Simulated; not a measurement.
Program: an electronic-structure code.

input.yaml

```yaml
crystal:
  lattice:
    - [-2.694277, -4.666624, 0.0]
    - [4.041415, -2.333312, 0.0]
    - [0.0, 0.0, 4.376019]
  atoms:
    - { symbol: Be, position: [0.52036415, 0.33957098, 0.07030061] }
    - { symbol: Be, position: [0.56082756, 0.65659392, 0.53676695] }
    - { symbol: O, position: [0.52292617, 0.33125067, 0.43118113] }
    - { symbol: O, position: [0.510426, 0.635454, 0.90219626] }
    - { symbol: Be, position: [0.1628117, 0.95811757, -0.23591863] }
    - { symbol: Be, position: [0.30957341, 0.09596826, 0.37052807] }
    - { symbol: O, position: [0.27864211, 0.78114715, 0.43814209] }
    - { symbol: O, position: [0.2673676, 0.1541575, 1.03050967] }
    - { symbol: Be, position: [-0.04178278, 0.25795843, 0.02469402] }
    - { symbol: Be, position: [0.0127491, 0.70838041, 0.28142603] }
    - { symbol: O, position: [-0.04483495, 0.395293, 0.34610949] }
    - { symbol: O, position: [-0.0089978, 0.73167712, 0.92461379] }
    - { symbol: Be, position: [0.7130326, 0.83550498, 0.02503148] }
    - { symbol: Be, position: [0.80773103, 0.17437617, 0.56233995] }
    - { symbol: O, position: [0.76174972, 0.86303841, 0.3954795] }
    - { symbol: O, position: [0.70546741, 0.14371858, 0.91404031] }
    - { symbol: Ti, position: [0.20576318, 0.43928614, 0.69154069] }
basis:
  ecutwfc: 420.0
kpoints:
  mp_grid: { grid: [3, 3, 3] }
hamiltonian:
  xc: pbesol
  pseudopotentials: { kind: paw, paw: { folder: soft_1 } }
scf:
  occupations: { method: gaussian, width: 0.02 }
  lower_state_search: "off"
  max_iter: 63
neb:
  images: 5
  f_tol: 0.05
  initial_path: linear
  max_iterations: 8
  final_atoms:
    - { symbol: Be, position: [0.48696126, 0.29109805, -0.21875583] }
    - { symbol: Be, position: [0.54170656, 0.74169829, 0.52450428] }
    - { symbol: O, position: [0.5086374, 0.26775123, 0.42455037] }
    - { symbol: O, position: [0.54483916, 0.60410657, 0.84588606] }
    - { symbol: Be, position: [0.19040356, 0.90319799, -0.1297141] }
    - { symbol: Be, position: [0.33691233, 0.04126861, 0.26366921] }
    - { symbol: O, position: [0.23246214, 0.84510271, 0.53017377] }
    - { symbol: O, position: [0.22086966, 0.21806011, 0.93751637] }
    - { symbol: Be, position: [-0.0610072, 0.34324131, 0.03592626] }
    - { symbol: Be, position: [-0.0205467, 0.65981252, 0.56989128] }
    - { symbol: O, position: [-0.01071826, 0.36413088, 0.40152529] }
    - { symbol: O, position: [-0.02318526, 0.66847553, 0.93060016] }
    - { symbol: Be, position: [0.69174878, 0.82540608, 0.06197857] }
    - { symbol: Be, position: [0.78663443, 0.16398535, 0.52443179] }
    - { symbol: O, position: [0.79446743, 0.85579278, 0.41346933] }
    - { symbol: O, position: [0.73806598, 0.13648777, 0.89507142] }
  order_check: true
```

Launched with:

```bash
$ dft run input.yaml --threads 1 --pin off --max-ram 3072MiB --backend cpu --events-out ev --progress --plain --runs-dir out
```

Problem. What does the program answer?

Solution. The program refused the input.

```
Error: invalid value for `neb.final_atoms`: lists 16 atoms but crystal.atoms has 17 — the final endpoint must contain the same atoms in the same order
```

The PBEsol path search behind this (17 atoms in its input) lasted 0.02 s of wall time on one thread of Arm Neoverse V2. The host was shared, and the program was a development build.
